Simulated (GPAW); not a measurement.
The system is Sn3Se.

```
Sn Se
1.0
     4.74188    0.00000    0.00000
     0.00000    4.74188    0.00000
     0.00000    0.00000    4.74188
Sn Se
3 1
Direct
  0.50000 0.50000 0.00000
  0.50000 0.00000 0.50000
  0.00000 0.50000 0.50000
  0.00000 0.00000 0.00000
```

The cell comes from a database or a generator and needn't be the stable form of this composition.

```yaml
Program: GPAW 26.7.0
Task: relaxation of cell and atoms
Functional: PBEsol
Dispersion: D3(BJ)+ATM
Potentials_or_basis: PAW data sets generated in the run's folder for this functional
Cutoff: 600 eV
Basis: pw
k_mesh: 6 × 6 × 6
Occupations: fermi-dirac, width 0.05 eV
Spin: no spin polarisation
```

At the start: pressure -4.9 GPa; volume 26.66 Å³/atom.

Problem. Where does the relaxation end?

Solution. Over 4 steps the energy falls by 42.0 meV/atom and the volume is 24.11 Å³/atom (-9.6 %); space group Pm-3m (No. 221, to 0.05 Å).

Step by step:
```
step  energy change (eV)  largest force (eV/Å)  pressure (GPa)  volume (Å³)
   1              0.0000                0.0000           -4.90       106.62
   2             -0.0273                0.0000           -4.56       105.70
   3             -0.1667                0.0000            0.57        95.45
   4             -0.1682                0.0000           -0.05        96.44
```

Final structure:
```yaml
crystal:
  lattice:
    - [4.58584, 0.00000, 0.00000]
    - [0.00000, 4.58584, 0.00000]
    - [0.00000, 0.00000, 4.58584]
  atoms:
    - { symbol: Sn, position: [0.50000, 0.50000, 0.00000] }
    - { symbol: Sn, position: [0.50000, 0.00000, 0.50000] }
    - { symbol: Sn, position: [0.00000, 0.50000, 0.50000] }
    - { symbol: Se, position: [0.00000, 0.00000, 0.00000] }
```

Caveat: the real-space grid changes only in steps as the cell moves; pairwise dispersion overbinds metals, which lowers pressure and volume.

Run time: the GPAW run behind this (4 atoms in its input) took 3.2 min of wall time on one thread of Arm Neoverse V1. The host was shared with other jobs, which can slow a run.
